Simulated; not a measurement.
# CuF2 (P2_1/c): local probes and further properties, part 3 of 3

Aim: for CuF2 (P2_1/c) in the cell below, make these runs: field gradients and densities at the nuclei; the cell as listed in the source, atoms relaxed; band edges over the zone; levels beside the band edges.

DFT PBE, scalar-relativistic, plane waves, PAW. The steps go on from the part before. The runs add the D3(BJ) dispersion term to the functional named.

### 4 Band edges over the zone

input.yaml reads:

```yaml
crystal:
  lattice:
    - [2.7603087648, 0.0, -4.579898331]
    - [0.0, 4.5828696648, 0.0]
    - [4.0050941219, 0.0, 4.6939195502]
  atoms:
    - { symbol: Cu, position: [0.0, 0.0, 0.0], spin: 0.69 }
    - { symbol: Cu, position: [-0.5, 0.5, 0.0], spin: -0.69 }
    - { symbol: F, position: [-0.1686713678, 0.2980255259, 0.1225206275] }
    - { symbol: F, position: [0.1686713678, 0.7980255259, 0.3774793725] }
    - { symbol: F, position: [-0.3313274318, 0.7019774302, 0.3774771439] }
    - { symbol: F, position: [-0.6686725682, 0.2019774302, 0.1225228561] }
    - { symbol: Cu, position: [0.5, 0.0, 0.5], spin: -0.69 }
    - { symbol: Cu, position: [0.0, 0.5, 0.5], spin: 0.69 }
    - { symbol: F, position: [0.3313274318, 0.2980225698, 0.6225228561] }
    - { symbol: F, position: [0.6686725682, 0.7980225698, 0.8774771439] }
    - { symbol: F, position: [0.1686713678, 0.7019744741, 0.8774793725] }
    - { symbol: F, position: [-0.1686713678, 0.2019744741, 0.6225206275] }
basis:
  ecutwfc: 420
  ecutrho_ratio: 4
kpoints:
  mp_grid: { grid: [6, 6, 6] }
  band_path: { path: [VBM, CBM], npoints: 2 }
hamiltonian:
  xc: pbe
  dispersion: d3bj
scf:
  occupations: { method: gaussian, width: 0.05 }
  lower_state_search: "off"
output:
  forces: true
  stress: true
  eigenvalues: true
  populations: true
magnetization:
  spin_polarized: true
checkpoint:
  read: start.run
  write: ck
  compress: false
  write_wavefunctions: false
  write_every: 100000
```

It reads its starting density from start.run, saved by an earlier run on this cell.

Command:

```console
$ dft run input.yaml --threads 4 --pin off --max-ram 10240MiB --backend cpu --events-out ev --progress --plain --runs-dir out
```

What it wrote, cut to the lines that bear on the results:

```text
Warning: RAYON_NUM_THREADS=4 ignored (pool sized by the plan → 4); use --threads N
[...]
Pseudopotentials: kind: paw
Pseudopotential: Cu, paw, valence charge 19, recommended cutoff 420 eV (normal), Cu.paw
Pseudopotential: F, paw, valence charge 7, recommended cutoff 420 eV (normal), F.paw
Functional definition: PBE
[...]
Crystal: 12 atoms, lattice volume = 143.442 Å³
[...]
--- Löwdin populations: 12 sites ---
  site symbol       q [e]    m [muB]
     0     Cu     17.6871     0.5898
     1     Cu     17.6871    -0.5898
     2      F      7.5913     0.0000
     3      F      7.5913     0.0000
     4      F      7.5913    -0.0000
     5      F      7.5913    -0.0000
     6     Cu     17.6871    -0.5898
     7     Cu     17.6871     0.5898
     8      F      7.5913    -0.0000
     9      F      7.5913    -0.0000
    10      F      7.5913     0.0000
    11      F      7.5913     0.0000
  spilling = 0.003953 (of n_electrons = 132.000000)
```

Run time: 1.9 min. Hardware: 4 threads of Intel Xeon Platinum 8259CL at 2.50GHz (Skylake/Cascade Lake), shared host; peak memory 1.7 GiB.

This gives: volume 11.953 Å³/atom, pressure 0.02 GPa, gap on the mesh 0.61 eV, moments in the atoms' spheres Cu 0.63, -0.63 μB.

### 5 Levels beside the edges

Edit input.yaml of step 4 so:

```diff
@@ -23,3 +23,2 @@
   mp_grid: { grid: [6, 6, 6] }
-  band_path: { path: [VBM, CBM], npoints: 2 }
 hamiltonian:
@@ -35,2 +34,35 @@
   populations: true
+  eigenstates:
+    kpoints:
+      - [0.0, 0.0, 0.0]
+      - [0.008786336, 0.0, 0.012748611]
+      - [-0.008786336, 0.0, -0.012748611]
+      - [0.0, 0.014587727, 0.0]
+      - [0.0, -0.014587727, 0.0]
+      - [-0.014578269, 0.0, 0.01494121]
+      - [0.014578269, 0.0, -0.01494121]
+      - [0.006212878, 0.010315081, 0.009014629]
+      - [-0.006212878, -0.010315081, -0.009014629]
+      - [-0.004095515, 0.0, 0.01957966]
+      - [0.004095515, 0.0, -0.01957966]
+      - [-0.010308393, 0.010315081, 0.010565031]
+      - [0.010308393, -0.010315081, -0.010565031]
+      - [-0.003343974, 0.008422228, 0.015986725]
+      - [0.003343974, -0.008422228, -0.015986725]
+      - [-0.5, 0.3125, 0.0]
+      - [-0.491213664, 0.3125, 0.012748611]
+      - [-0.508786336, 0.3125, -0.012748611]
+      - [-0.5, 0.327087727, 0.0]
+      - [-0.5, 0.297912273, 0.0]
+      - [-0.514578269, 0.3125, 0.01494121]
+      - [-0.485421731, 0.3125, -0.01494121]
+      - [-0.493787122, 0.322815081, 0.009014629]
+      - [-0.506212878, 0.302184919, -0.009014629]
+      - [-0.504095515, 0.3125, 0.01957966]
+      - [-0.495904485, 0.3125, -0.01957966]
+      - [-0.510308393, 0.322815081, 0.010565031]
+      - [-0.489691607, 0.302184919, -0.010565031]
+      - [-0.503343974, 0.320922228, 0.015986725]
+      - [-0.496656026, 0.304077772, -0.015986725]
+    e_range: [-2.110817, 2.110817]
 magnetization:
```

The run starts from a saved state of the same cell, the folder start.run.

Command:

```console
$ dft run input.yaml --threads 4 --pin off --max-ram 10240MiB --backend cpu --events-out ev --progress --plain --runs-dir out
```

What it wrote, cut to the lines that bear on the results:

```text
Warning: RAYON_NUM_THREADS=4 ignored (pool sized by the plan → 4); use --threads N
[...]
[... 4 set-up lines as earlier in the session ...]
[...]
Crystal: 12 atoms, lattice volume = 143.442 Å³
[...]
--- Löwdin populations: 12 sites ---
  site symbol       q [e]    m [muB]
     0     Cu     17.6871     0.5898
     1     Cu     17.6871    -0.5898
     2      F      7.5913     0.0000
     3      F      7.5913     0.0000
     4      F      7.5913    -0.0000
     5      F      7.5913    -0.0000
     6     Cu     17.6871    -0.5898
     7     Cu     17.6871     0.5898
     8      F      7.5913    -0.0000
     9      F      7.5913    -0.0000
    10      F      7.5913     0.0000
    11      F      7.5913     0.0000
  spilling = 0.003953 (of n_electrons = 132.000000)
```

Run time: 43 s. Hardware: 4 threads of Intel Xeon Platinum 8259CL at 2.50GHz (Skylake/Cascade Lake), shared host; peak memory 1.4 GiB.

This gives: volume 11.953 Å³/atom, pressure 0.02 GPa, gap on the mesh 0.61 eV, moments in the atoms' spheres Cu 0.63, -0.63 μB.

### 6 What came out

This closing draws on all 3 parts.

```
                              quantity                      value
                largest field gradient  -16.39 × 10²¹ V/m² at Cu2
  largest field gradient (listed cell)  -16.89 × 10²¹ V/m² at Cu1
           pressure at the listed cell                    3.1 GPa
electron masses along seven directions         3.32 to over 10 mₑ
    hole masses along seven directions            2.25 to 4.79 mₑ
```

At the listed cell this level shows 3.1 GPa: it wants a larger volume, 11.95 against 11.45 Å³/atom.
